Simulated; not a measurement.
# TiAu: a listed cell, distorted in several ways, part 2 of 2

How do energy, forces, pressure and gap of TiAu change under further strains and shifts, distortions that keep the symmetry, other functionals? Each case is one self-consistent run.

unnamed code; DFT PBE, scalar-relativistic, plane waves, PAW. The steps go on from the part before.

### Step 5. Variant: pseudopotentials.kind paw, pseudopotentials.source jth

input.yaml reads:

```yaml
crystal:
  lattice:
    - [3.35510178, 0.0, 0.0]
    - [0.0, 3.35510178, 0.0]
    - [0.0, 0.0, 3.35510178]
  atoms:
    - { symbol: Ti, position: [0.5, 0.5, 0.5] }
    - { symbol: Au, position: [0.0, 0.0, 0.0] }
basis:
  ecutwfc: 420
kpoints:
  mp_grid: { grid: [14, 14, 14] }
hamiltonian:
  xc: lda
  pseudopotentials: { kind: paw, source: jth }
scf:
  occupations: { method: gaussian, width: 0.1 }
output:
  forces: true
  eigenvalues: true
  stress: true
```

The run is started by

```bash
dft run input.yaml --threads 1 --pin off --max-ram 1331MiB --backend cpu --events-out ev --progress --plain --runs-dir out
```

The program printed:

```text
Warning: basis.ecutwfc = 420 eV is below the records' recommended 1230 eV, and the density's cutoff is lower with it unless basis.ecutrho_ratio is high enough to keep the records' density cutoff: compare with a run at a higher cutoff
Warning: <dir> the checks of this Ti dataset prove no rule for summing its radial tables, as where they were carried onto another mesh than they were made on, and Gregory's rule is taken, under which a leading mesh point left out moves its sums only by what lay on the interval it spanned. That does not make them correct, and they differ from Quantum ESPRESSO's on this file; a re-export a fraction of a mesh step off can move them. hamiltonian.pseudopotentials.radial_quadrature: simpson_from_first_knot sums it by `pw.x`'s rule; on a PAW file no value gives `pw.x`'s numbers. What more to know: hamiltonian.pseudopotentials.radial_quadrature, in the input reference
Warning: <dir> the checks of this Au dataset prove no rule for summing its radial tables, as where they were carried onto another mesh than they were made on, and Gregory's rule is taken, under which a leading mesh point left out moves its sums only by what lay on the interval it spanned. That does not make them correct, and they differ from Quantum ESPRESSO's on this file; a re-export a fraction of a mesh step off can move them. hamiltonian.pseudopotentials.radial_quadrature: simpson_from_first_knot sums it by `pw.x`'s rule; on a PAW file no value gives `pw.x`'s numbers. What more to know: hamiltonian.pseudopotentials.radial_quadrature, in the input reference
Warning: RAYON_NUM_THREADS=1 ignored (pool sized by the plan → 1); use --threads N
Engine: dft, x86_64-unknown-linux-gnu
Pseudopotentials: kind: paw
Pseudopotential: Ti, paw, valence charge 12, recommended cutoff 1230 eV (normal), Ti.paw
Pseudopotential: Au, paw, valence charge 11, recommended cutoff 750 eV (normal), Au.paw
Functional definition: SPW92
  exchange = slater_x
  correlation = pw_c
Crystal: 2 atoms, lattice volume = 37.767 Å³
Basis set: ecut = 420 eV, 739 PW (Γ)
Bands: 16, of which v1, the nominal top of the filled ones, is band 12 counted from 1 (11 counted from 0)
Symmetry: 48 space group operations
Space group: Pm-3m (ITA 221), of the structure as read, at distance tolerance 3.4e-5 Å
k-points: 120 of 2744
Non-local potential: Ti, projectors of the file, l = 0: 2, l = 1: 2, l = 2: 2
Non-local potential: Au, projectors of the file, l = 0: 2, l = 1: 2, l = 2: 2
PAW form: compensated (Kresse and Joubert's): semilocal exchange-correlation on the pseudo side sees the compensation charge
PAW one-centre angular grid: Ti, 590 points (default); XC on 64 Gauss nodes
PAW one-centre angular grid: Au, 590 points (default); XC on 96 Gauss nodes
Initial density: superposition of atomic densities (chi_scale 0.1, normalization cell, long waves kept (reshape's long-wave potential 0.00 eV rms))
Initial wavefunctions: pseudopotential atomic-orbital guess
Functional: x = slater, c = lda
SCF iter   1: F=—  HF=-12713.608960 eV  |F-HF|=—  |Δ(HF+E_count)|=         —  Δρ=1.23e-1  dr2=8.36e0  ethr=3.10e-3  ⟨swp⟩=7.1  Hψ=12526  notcnv=0
preconditioner: auto → none  [metal: Δε(μ)=0.003 eV  Ē_g=4.704 eV  σ=0.100 eV  W_gap=0.01  n_scr=6 (ndim 8)  ℏωp=23.4 eV  f_vac=0.000  D(μ)=4.73/eV (n_scr^D=80)  sad-step TF]
SCF iter   2: F=—  HF=-12712.251366 eV  |F-HF|=—  |Δ(HF+E_count)|=    1.36e0  Δρ=7.21e-2  dr2=3.16e0  ethr=3.10e-3  ⟨swp⟩=2.4  Hψ=4386  notcnv=0
SCF iter   3: F=—  HF=-12711.546375 eV  |F-HF|=—  |Δ(HF+E_count)|=   7.05e-1  Δρ=1.59e-2  dr2=1.75e-1  ethr=3.10e-3  ⟨swp⟩=2.0  Hψ=3517  notcnv=0
SCF iter   4: F=—  HF=-12711.507185 eV  |F-HF|=—  |Δ(HF+E_count)|=   3.92e-2  Δρ=2.72e-3  dr2=3.67e-3  ethr=7.62e-4  ⟨swp⟩=2.0  Hψ=3388  notcnv=0
SCF iter   5: F=—  HF=-12711.507517 eV  |F-HF|=—  |Δ(HF+E_count)|=   3.32e-4  Δρ=1.47e-3  dr2=9.20e-4  ethr=1.60e-5  ⟨swp⟩=2.7  Hψ=3818  notcnv=0
SCF iter   6: F=—  HF=-12711.507333 eV  |F-HF|=—  |Δ(HF+E_count)|=   1.85e-4  Δρ=6.23e-4  dr2=1.51e-4  ethr=4.00e-6  ⟨swp⟩=2.0  Hψ=2520  notcnv=0
SCF iter   7: F=—  HF=-12711.507294 eV  |F-HF|=—  |Δ(HF+E_count)|=   3.85e-5  Δρ=8.64e-5  dr2=1.84e-6  ethr=6.57e-7  ⟨swp⟩=2.1  Hψ=2696  notcnv=0
SCF iter   8: F=—  HF=-12711.507295 eV  |F-HF|=—  |Δ(HF+E_count)|=   9.92e-7  Δρ=2.24e-5  dr2=6.98e-8  ethr=4.35e-10  ⟨swp⟩=4.8  Hψ=10212  notcnv=0
SCF iter   9: F=-12711.507295 eV  HF=-12711.507295 eV  |F-HF|=6.84e-10  |Δ(HF+E_count)|=   4.39e-8  Δρ=1.46e-6  dr2=6.73e-10  ethr=3.03e-10  ⟨swp⟩=4.5  Hψ=6485  notcnv=0
SCF 1 converged in 9 iterations: F = -12711.507295 eV  dr2 = 6.73e-10
SCF converged after 9 iterations
Free energy (F): -12711.507295 eV
Harris-Foulkes:  -12711.507295 eV  (|F-HF|=6.84e-10)
Internal energy: -12711.486031 eV  (E = F + TS)
E sigma→0 (E₀):  -12711.496663 eV
Entropy (-TS):   -0.021264 eV (-10.632 meV/atom)
Fermi energy:    13.174138 eV
--- Per-component energies (eV) ---
  E_band       = -70.045920
  E_kinetic    = 445.131815
  E_local      = -1155.644043  (includes V_loc(G=0)·N_el)
  E_nonlocal   = 265.174233
  E_hartree    = 435.024657
  E_xc         = -359.289289
  E_vxc        = -437.704600  (∫ρ·V_xc dr)
  E_paw        = -10274.073904  (= ΣΔE_a)
  E_vpaw       = -57.053814  (= ΣTr[D̂ρ^β])
  E_aug_tail   = 0.000400  (compensation charges beyond the density's cutoff)
  E_ewald      = -2067.809900
  E_smearing   = -0.021264  (= −TS)
  E_closure    = 0.000000  (closes the sum)
  Σ components = -12711.507295   (vs F -12711.507295, Δ=0.00e0)
--- Forces (eV/Å), atoms counted from 1 ---
  atom   1  Ti     0.00000000     0.00000000     0.00000000
  atom   2  Au     0.00000000    -0.00000000    -0.00000000
  max |Σ_I F_I| component: 9.60e-30 eV/Å
--- Stress (GPa, compression-positive) ---
      -18.177477      -0.000000       0.000000
        0.000000     -18.177477       0.000000
        0.000000      -0.000000     -18.177477
  P = ⅓ Tr σ = -18.1775 GPa (-181.775 kbar)
--- Band table (eV; the first three rows and the last of 120) ---
  k-point 0: bands = ["-43.8635", "-20.3486", "-20.3486", "-20.3486", "5.0992", "7.5649", "7.5649", "9.1116", "9.1116", "9.1116", "13.3794", "13.3794", "14.8404", "14.8404", "14.8404", "19.5223"]
  k-point 1: bands = ["-43.8631", "-20.3532", "-20.3483", "-20.3483", "5.1816", "7.5873", "7.6092", "9.0942", "9.0942", "9.1229", "13.3419", "13.3898", "14.7337", "14.7337", "14.8206", "19.0257"]
  k-point 2: bands = ["-43.8621", "-20.3661", "-20.3475", "-20.3475", "5.4227", "7.6515", "7.7393", "9.0458", "9.0458", "9.1548", "13.2352", "13.3989", "14.4690", "14.4690", "14.7647", "17.9421"]
  k-point 119: bands = ["-43.8428", "-20.4207", "-20.4207", "-20.4207", "7.9484", "7.9484", "7.9484", "10.0352", "10.0352", "11.5286", "11.5286", "11.5286", "14.9885", "15.0695", "15.0695", "20.1420"]
```

It took 2.5 s on 1 thread of an x86-64 CPU, shared host; peak memory 0.38 GiB.

```tsv
run	ending	energy change	pressure (GPa)	gap (eV)	force (eV/Å)	cycles	time
step 4	converged	-	-18.3	0.00	0.00	6	2.2 s
variant	converged	not comparable	-18.2	0.00	0.00	9	2.5 s
```

A change of potentials puts the total energy on another scale; pressure, gap, moments and forces, where computed, barely move. The cutoff is far under what these potentials recommend, so these values carry a basis error that can be large.

### Step 6. A change within a subgroup

The change: strain xx, yy, zz, yz, xz, xy = +5.3, +4.1, -3.0, +6.0, +0.0, +0.0 %; atoms moved by 0.03 Å root mean square, at most 0.03 Å.

input.yaml reads:

```yaml
crystal:
  lattice:
    - [3.42795884, 0.0, 0.0]
    - [0.0, 3.38640526, 0.19524]
    - [0.0, 0.19524, 3.15677048]
  atoms:
    - { symbol: Ti, position: [0.5, 0.5081307001, 0.495653799] }
    - { symbol: Au, position: [0.0, -0.0081307001, 0.004346201] }
basis:
  ecutwfc: 420
kpoints:
  mp_grid: { grid: [12, 12, 12] }
hamiltonian:
  xc: pbe
scf:
  occupations: { method: gaussian, width: 0.1 }
output:
  forces: true
  stress: true
  eigenvalues: true
```

The run is started by

```bash
dft run input.yaml --threads 1 --pin off --max-ram 1331MiB --backend cpu --events-out ev --progress --plain --runs-dir out
```

The program printed:

```text
Warning: RAYON_NUM_THREADS=1 ignored (pool sized by the plan → 1); use --threads N
[... 4 set-up lines as earlier in the session ...]
Functional definition: PBE
  parameter kappa = 0.804
  parameter beta = 0.06672455060314922
  exchange = pbe_x(kappa = kappa, mu = beta*pi^2/3)
  correlation = pbe_c(beta = beta)
Crystal: 2 atoms, lattice volume = 36.515 Å³
Basis set: ecut = 420 eV, 719 PW (Γ), exchange–correlation on 48×48×48 points (8 copies of the dense FFT grid, shifted against one another)
Bands: 20, of which v1, the nominal top of the filled ones, is band 16 counted from 1 (15 counted from 0)
Symmetry: 2 space group operations
Space group: Pm (ITA 6), of the structure as read, at distance tolerance 3.3e-5 Å
k-points: 518 of 1728 (time reversal used)
[... 7 set-up lines as earlier in the session ...]
Functional: x = pbe(κ = 0.804, μ = 0.2195149727645171), c = pbe(β = 0.06672455060314922)
SCF iter   1: F=—  HF=-15649.537785 eV  |F-HF|=—  |Δ(HF+E_count)|=         —  Δρ=6.01e-3  dr2=6.05e-3  ethr=1.77e-3  ⟨swp⟩=4.1  Hψ=38641  notcnv=0
preconditioner: auto → Kerker (q_TF=auto, 2.655 Å⁻¹)  [metal: Δε(μ)=0.001 eV  Ē_g=5.642 eV  σ=0.100 eV  W_gap=0.01  n_scr=12 (ndim 8)  ℏωp=23.8 eV  f_vac=0.000  D(μ)=3.26/eV (n_scr^D=34)]
SCF iter   2: F=—  HF=-15649.537790 eV  |F-HF|=—  |Δ(HF+E_count)|=   4.50e-6  Δρ=3.19e-3  dr2=1.79e-3  ethr=1.95e-5  ⟨swp⟩=1.1  Hψ=14545  notcnv=0
SCF iter   3: F=—  HF=-15649.537890 eV  |F-HF|=—  |Δ(HF+E_count)|=   9.99e-5  Δρ=6.43e-4  dr2=9.80e-5  ethr=5.78e-6  ⟨swp⟩=1.3  Hψ=10530  notcnv=0
SCF iter   4: F=—  HF=-15649.537887 eV  |F-HF|=—  |Δ(HF+E_count)|=   2.27e-6  Δρ=1.29e-4  dr2=4.21e-6  ethr=3.16e-7  ⟨swp⟩=2.3  Hψ=14133  notcnv=0
SCF iter   5: F=—  HF=-15649.537889 eV  |F-HF|=—  |Δ(HF+E_count)|=   1.27e-6  Δρ=3.41e-5  dr2=2.45e-7  ethr=1.36e-8  ⟨swp⟩=2.3  Hψ=15759  notcnv=0
SCF iter   6: F=-15649.537889 eV  HF=-15649.537889 eV  |F-HF|=5.93e-10  |Δ(HF+E_count)|=   3.85e-8  Δρ=7.72e-6  dr2=1.44e-8  ethr=3.23e-10  ⟨swp⟩=4.2  Hψ=32676  notcnv=0
SCF 1 converged in 6 iterations: F = -15649.537889 eV  dr2 = 1.44e-8
SCF converged after 6 iterations
Free energy (F): -15649.537889 eV
Harris-Foulkes:  -15649.537889 eV  (|F-HF|=5.93e-10)
Internal energy: -15649.521354 eV  (E = F + TS)
E sigma→0 (E₀):  -15649.529622 eV
Entropy (-TS):   -0.016535 eV (-8.267 meV/atom)
Fermi energy:    16.137576 eV
--- Per-component energies (eV) ---
  E_band       = -434.203024
  E_kinetic    = 873.204980
  E_local      = -2794.584943  (includes V_loc(G=0)·N_el)
  E_nonlocal   = 79.082239
  E_hartree    = 1167.418518
  E_xc         = -325.503990
  E_vxc        = -397.199352  (∫ρ·V_xc dr)
  E_paw        = -10752.178112  (= ΣΔE_a)
  E_vpaw       = -529.546063  (= ΣTr[D̂ρ^β])
  E_aug_tail   = 0.001523  (compensation charges beyond the density's cutoff)
  E_ewald      = -3896.961569
  E_smearing   = -0.016535  (= −TS)
  E_closure    = 0.000000  (closes the sum)
  Σ components = -15649.537889   (vs F -15649.537889, Δ=0.00e0)
--- Forces (eV/Å), atoms counted from 1 ---
  atom   1  Ti     0.00000000    -0.15333438     0.12302957
  atom   2  Au     0.00000000     0.15334467    -0.12303354
  max |Σ_I F_I| component: 1.03e-5 eV/Å
--- Stress (GPa, compression-positive) ---
       -4.730165       0.000000       0.000000
        0.000000      -5.450064      -4.819516
        0.000000      -4.819517      -5.340614
  P = ⅓ Tr σ = -5.1736 GPa (-51.736 kbar)
--- Band table (eV; the first three rows and the last of 518) ---
  k-point 0: bands = ["-89.9467", "-41.3994", "-41.3706", "-41.3550", "-41.2811", "-17.6228", "-17.6221", "-17.4652", "7.8606", "10.2199", "10.2987", "11.4932", "11.9961", "12.1956", "16.2320", "16.6104", "17.7604", "17.9287", "18.1962", "21.7579"]
  k-point 1: bands = ["-89.9467", "-41.4111", "-41.3598", "-41.3548", "-41.2815", "-17.6222", "-17.6220", "-17.4754", "7.9935", "10.2728", "10.3600", "11.5083", "11.9567", "12.1575", "16.2761", "16.5470", "17.6735", "17.7630", "18.0292", "22.1378"]
  k-point 2: bands = ["-89.9465", "-41.4303", "-41.3543", "-41.3432", "-41.2823", "-17.6233", "-17.6201", "-17.5023", "8.3772", "10.3996", "10.5614", "11.5396", "11.8533", "12.0682", "16.3287", "16.4115", "17.3412", "17.3911", "17.7945", "21.8638"]
  k-point 517: bands = ["-89.9454", "-41.4066", "-41.4018", "-41.3183", "-41.3079", "-17.6826", "-17.6728", "-17.6065", "10.6117", "10.6294", "10.8622", "12.7236", "12.9811", "14.2657", "14.3801", "14.7114", "17.9880", "18.1630", "18.2856", "22.6085"]
```

It took 13 s on 1 thread of an x86-64 CPU, shared host; peak memory 0.7 GiB.

Sizes of the forces (eV/Å): Ti1 0.20, Au2 0.20.

### Step 7. A distortion that keeps the symmetry

What differs from the listed cell: strain xx, yy, zz, yz, xz, xy = -1.5, -1.5, -1.5, +0.0, +0.0, +0.0 %.

input.yaml reads:

```yaml
crystal:
  lattice:
    - [3.2064916, 0.0, 0.0]
    - [0.0, 3.2064916, 0.0]
    - [0.0, 0.0, 3.2064916]
  atoms:
    - { symbol: Ti, position: [0.5, 0.5, 0.5] }
    - { symbol: Au, position: [0.0, 0.0, 0.0] }
basis:
  ecutwfc: 420
kpoints:
  mp_grid: { grid: [14, 14, 14] }
hamiltonian:
  xc: pbe
scf:
  occupations: { method: gaussian, width: 0.1 }
output:
  forces: true
  stress: true
  eigenvalues: true
```

The run is started by

```bash
dft run input.yaml --threads 1 --pin off --max-ram 1331MiB --backend cpu --events-out ev --progress --plain --runs-dir out
```

The program printed:

```text
Warning: RAYON_NUM_THREADS=1 ignored (pool sized by the plan → 1); use --threads N
[... 9 set-up lines as earlier in the session ...]
Crystal: 2 atoms, lattice volume = 32.968 Å³
Basis set: ecut = 420 eV, 619 PW (Γ), exchange–correlation on 48×48×48 points (8 copies of the dense FFT grid, shifted against one another)
Bands: 20, of which v1, the nominal top of the filled ones, is band 16 counted from 1 (15 counted from 0)
[... 2 set-up lines as earlier in the session ...]
k-points: 120 of 2744
[... 8 set-up lines as earlier in the session ...]
SCF iter   1: F=—  HF=-15649.589363 eV  |F-HF|=—  |Δ(HF+E_count)|=         —  Δρ=4.42e-3  dr2=2.05e-3  ethr=1.77e-3  ⟨swp⟩=4.3  Hψ=8973  notcnv=0
preconditioner: auto → none  [metal: Δε(μ)=0.015 eV  Ē_g=6.160 eV  σ=0.100 eV  W_gap=0.08  n_scr=6 (ndim 8)  ℏωp=25.0 eV  f_vac=0.000  D(μ)=3.47/eV (n_scr^D=32)  sad-step TF]
SCF iter   2: F=—  HF=-15649.590281 eV  |F-HF|=—  |Δ(HF+E_count)|=   9.18e-4  Δρ=2.70e-3  dr2=8.92e-4  ethr=6.60e-6  ⟨swp⟩=2.0  Hψ=3717  notcnv=0
SCF iter   3: F=—  HF=-15649.590578 eV  |F-HF|=—  |Δ(HF+E_count)|=   2.97e-4  Δρ=1.71e-4  dr2=5.14e-6  ethr=2.88e-6  ⟨swp⟩=1.8  Hψ=2505  notcnv=0
SCF iter   4: F=—  HF=-15649.590556 eV  |F-HF|=—  |Δ(HF+E_count)|=   2.19e-5  Δρ=5.32e-5  dr2=7.54e-7  ethr=1.66e-8  ⟨swp⟩=2.0  Hψ=4247  notcnv=0
iter 5 did not close the SCF: its close was put off for the readings that it lacked (scf_convergence_deferred on its scf_iter line)
SCF iter   5: F=-15649.590556 eV  HF=-15649.590556 eV  |F-HF|=6.54e-8  |Δ(HF+E_count)|=   2.16e-7  Δρ=1.39e-5  dr2=8.12e-8  ethr=2.43e-9  ⟨swp⟩=2.0  Hψ=4209  notcnv=0
SCF iter   6: F=-15649.590556 eV  HF=-15649.590556 eV  |F-HF|=8.73e-11  |Δ(HF+E_count)|=   1.26e-8  Δρ=2.35e-6  dr2=9.97e-10  ethr=2.62e-10  ⟨swp⟩=2.6  Hψ=7844  notcnv=0
SCF 1 converged in 6 iterations: F = -15649.590556 eV  dr2 = 9.97e-10
SCF converged after 6 iterations
Free energy (F): -15649.590556 eV
Harris-Foulkes:  -15649.590556 eV  (|F-HF|=8.73e-11)
Internal energy: -15649.573256 eV  (E = F + TS)
E sigma→0 (E₀):  -15649.581906 eV
Entropy (-TS):   -0.017300 eV (-8.650 meV/atom)
Fermi energy:    18.341615 eV
--- Per-component energies (eV) ---
  E_band       = -372.562550
  E_kinetic    = 877.757762
  E_local      = -2576.223279  (includes V_loc(G=0)·N_el)
  E_nonlocal   = 78.564759
  E_hartree    = 1088.441190
  E_xc         = -327.433787
  E_vxc        = -399.841251  (∫ρ·V_xc dr)
  E_paw        = -10752.307838  (= ΣΔE_a)
  E_vpaw       = -529.702997  (= ΣTr[D̂ρ^β])
  E_aug_tail   = 0.001530  (compensation charges beyond the density's cutoff)
  E_ewald      = -4038.373594
  E_smearing   = -0.017300  (= −TS)
  E_closure    = 0.000000  (closes the sum)
  Σ components = -15649.590556   (vs F -15649.590556, Δ=0.00e0)
--- Forces (eV/Å), atoms counted from 1 ---
  atom   1  Ti     0.00000000    -0.00000000     0.00000000
  atom   2  Au    -0.00000000    -0.00000000    -0.00000000
  max |Σ_I F_I| component: 6.35e-29 eV/Å
--- Stress (GPa, compression-positive) ---
        8.462142      -0.000000       0.000000
       -0.000000       8.462142       0.000000
       -0.000000       0.000000       8.462142
  P = ⅓ Tr σ = 8.4621 GPa (84.621 kbar)
--- Band table (eV; the first three rows and the last of 120) ---
  k-point 0: bands = ["-88.0445", "-39.4413", "-39.4413", "-39.4413", "-39.0491", "-15.2341", "-15.2341", "-15.2341", "9.3760", "11.8014", "11.8014", "13.8321", "13.8321", "13.8321", "18.6313", "18.6313", "20.4063", "20.4063", "20.4063", "25.2556"]
  k-point 1: bands = ["-88.0445", "-39.4448", "-39.4412", "-39.4412", "-39.0465", "-15.2419", "-15.2337", "-15.2337", "9.4695", "11.8293", "11.8576", "13.8108", "13.8108", "13.8465", "18.5777", "18.6458", "20.2626", "20.2626", "20.3786", "24.7812"]
  k-point 2: bands = ["-88.0444", "-39.4545", "-39.4408", "-39.4408", "-39.0393", "-15.2636", "-15.2327", "-15.2327", "9.7418", "11.9094", "12.0233", "13.7518", "13.7518", "13.8874", "18.4256", "18.6646", "19.9142", "19.9142", "20.3006", "23.6986"]
  k-point 119: bands = ["-88.0424", "-39.4675", "-39.4675", "-39.4675", "-39.0116", "-15.3541", "-15.3541", "-15.3541", "12.4212", "12.4212", "12.4212", "14.9781", "14.9781", "16.3075", "16.3075", "16.3075", "20.6589", "20.6589", "20.9138", "26.1443"]
```

Wall time 2.1 s (1 thread of an x86-64 CPU, shared host); peak memory 0.42 GiB.

### Step 8. Results

The summary covers parts 1 to 2.

| step | case | energy (meV/atom) | pressure (GPa) | largest force (eV/Å) | gap on the mesh (eV) |
| --- | --- | --- | --- | --- | --- |
| 2 | another functional, on a distorted cell: r2SCAN | n/a | 7.3 | 0.00 | 0.00 |
| 4 | another functional, on a distorted cell: LDA | n/a | -18.3 | 0.00 | 0.00 |
| 6 | a change within a subgroup | +0.0 | -5.2 | 0.20 | 0.00 |
| 7 | a distortion that keeps the symmetry | -26.1* | 8.5 | 0.00 | 0.00 |

Energies are counted from step 6, with the smearing taken to zero; a star marks another k mesh, which can shift energies by itself, so starred rows don't rank against the others. Other atoms or functionals have another zero of energy (n/a). A gap of 0.00 means none on the mesh at this level.

**Reading.** Among the distorted cells of the listed formula and level the largest force, 0.20 eV/Å, comes in step 6, shared by 2 atoms. The distorted cells of the listed formula and level show no gap on the mesh. The runs treat Au without spin-orbit coupling.
